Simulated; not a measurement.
# CHGeSi (doublet): trial inputs and their diagnosis at a displaced geometry (v1)

3 inputs are run for CHGeSi (doublet) as typed; the log has to tell whether the result can be used and what must change.

Program: an electronic-structure code, Gaussian basis. Level of theory: the settings change from run to run. These are calculated values, not measurements.

24 further runs of the same task are left out: 12 that didn't finish, 12 set aside as unsound or not needed. Runs told in other sessions of the task aren't counted.

## (1) The system

The geometry is a PBE0/def2-TZVP stationary point (not a proven minimum) with its atoms shifted at random (size 0.040 Å). No spin-orbit coupling is included. The filled d shell of Ge may be among the frozen orbitals whatever the setting's name suggests.

4 atoms, charge 0, spin multiplicity 2.

Atoms are counted from 1 here; the program's logs count them from 0.

Bond lengths: C1–Ge2 1.854 Å, Ge2–Si3 2.329 Å, Si3–H4 1.477 Å. Angles: C1–Ge2–Si3 165.4°, Ge2–Si3–H4 81.8°.

Geometry (Å):

```xyz
4

C    -0.0106   -0.2388    2.2272
Ge   -0.0114    0.0709    0.3997
Si    0.0365   -0.1293   -1.9202
H    -0.0663    1.3417   -1.8370
```

## (2) Try 1

File in.yaml:

```yaml
crystal:
  periodic: [false, false, false]
  atoms:
    - {symbol: C, position_ang: [-0.010612, -0.238780, 2.227223]}
    - {symbol: Ge, position_ang: [-0.011445, 0.070864, 0.399664]}
    - {symbol: Si, position_ang: [0.036519, -0.129317, -1.920227]}
    - {symbol: H, position_ang: [-0.066258, 1.341658, -1.836975]}
basis:
  gaussian: {orbitals: 6-31G}
magnetization: {spin_polarized: false, initial_magnetization: 1}
correlation: {method: sc_nevpt2, electrons: outside_noble_gas, active_space: {window: {electrons: 3, orbitals: 3}, states: [{multiplicity: 2, weights: [1, 1]}], root: 2}}
accuracy: high
```

Command:

```bash
dft run in.yaml --threads 1 --pin off --events-out ev --progress --plain --max-ram 2393MiB
```

The program printed:

```text
Error: the active space averages no state 2, counted from zero
```

It took 0.03 s on 1 thread of Arm Neoverse N1, shared host.

What is wrong: The run was refused. The root asked for lies beyond the states averaged. Cure: average more states or name a lower root.

## (3) Try 2

File in.yaml:

```yaml
crystal:
  periodic: [false, false, false]
  atoms:
    - {symbol: C, position_ang: [-0.010612, -0.238780, 2.227223]}
    - {symbol: Ge, position_ang: [-0.011445, 0.070864, 0.399664]}
    - {symbol: Si, position_ang: [0.036519, -0.129317, -1.920227]}
    - {symbol: H, position_ang: [-0.066258, 1.341658, -1.836975]}
basis:
  gaussian: {orbitals: 6-31G}
magnetization: {spin_polarized: false, initial_magnetization: 1}
correlation: {method: mp2, frozen_orbitals: {C: 0}}
output: {forces: true}
```

The command is unchanged.

The program printed:

```text
Functional definition: HF
  name "HF"
  cite "Fock, Z. Phys. 61, 126 (1930) doi:10.1007/BF01340294"
  parent pbe
  exchange = exact_x
  correlation = 0
Error: "frozen_orbitals" has no count for Ge
```

Run time: 0.06 s. Hardware: 1 thread of Arm Neoverse N1, shared host.

**Diagnosis.** The run was refused. The frozen-orbital counts are incomplete or too large. To mend it, leave frozen_orbitals out, or give each element a count that its core has.

## (4) Try 3

File in.yaml:

```yaml
crystal:
  periodic: [false, false, false]
  atoms:
    - {symbol: C, position_ang: [-0.010612, -0.238780, 2.227223]}
    - {symbol: Ge, position_ang: [-0.011445, 0.070864, 0.399664]}
    - {symbol: Si, position_ang: [0.036519, -0.129317, -1.920227]}
    - {symbol: H, position_ang: [-0.066258, 1.341658, -1.836975]}
basis:
  gaussian: {orbitals: STO-3G}
magnetization: {spin_polarized: false, initial_magnetization: 1}
hamiltonian: {xc: {name: PBE}}
correlation: {method: ccsdt_q_b, electrons: all}
```

Launched as before.

The program printed:

```text
Functional definition: PBE
  name "PBE"
  cite "Perdew, Burke & Ernzerhof, Phys. Rev. Lett. 77, 3865 (1996) doi:10.1103/PhysRevLett.77.3865"
  parent pbe
  parameter kappa = 0.804
  parameter beta = 0.06672455060314922
  exchange = pbe_x(kappa = kappa, mu = beta*pi^2/3)
  correlation = pbe_c(beta = beta)
482 factors; integrals over basis functions are off by at most 3.5e-8 eV
mean field evaluation 1: about -63746.4602 eV, gradient 5.1e2 eV
mean field evaluation 2: about -63746.4450 eV, gradient 5.1e2 eV
mean field evaluation 4: about -63530.2196 eV, gradient 2.8e2 eV
mean field evaluation 8: about -64494.7960 eV, gradient 2.8e2 eV
mean field evaluation 16: about -64669.9724 eV, gradient 1.1e-1 eV
mean field evaluation 32: about -64669.9538 eV, gradient 8.4e-1 eV
mean field evaluation 64: about -64415.9859 eV, gradient 2.7e2 eV
mean field evaluation 96: about -64540.2691 eV, gradient 2.1e2 eV
mean field evaluation 128: about -64659.5270 eV, gradient 1.7e1 eV
mean field -64669.97165964 eV, -2376.5776236105 hartree, gradient 3.1e-6 eV, S^2 0.750000; 10 other end points of the search recorded, 0 dependent functions left out
mean field evaluation 160: about -64628.6887 eV, gradient 6.6e0 eV
unrestricted determinant -64629.51221664 eV, -2375.0907665049 hartree, S^2 2.3613
reference -64624.30512144 eV, -2374.8994092857 hartree; 27, 26 occupied and 6, 7 virtual orbitals, 482 factors
second order -7.07699594 eV of doubles, -3.00023844 eV of singles
Error: with its amplitudes the run needs 3.12 GiB of memory by its plan, which may be too low or too high, and 2.33 GiB are given
refused for memory
```

It took 3 min on 1 thread of Arm Neoverse N1, shared host; peak memory 1.4 GiB.

**Diagnosis.** The program refused it for memory. The method needs more than --max-ram allows. 

## (5) Summary

```tsv
try	level	ended	cause	time
1	NEVPT2(3,3)/6-31G	refused	the root asked for lies beyond the states averaged	0.03 s
2	MP2 on ROHF/6-31G	refused	the frozen-orbital counts are incomplete or too large	0.06 s
3	CCSDT(Q)/B/STO-3G	out of memory	the method needs more than --max-ram allows	3 min
```

2 refused, 1 out of memory.
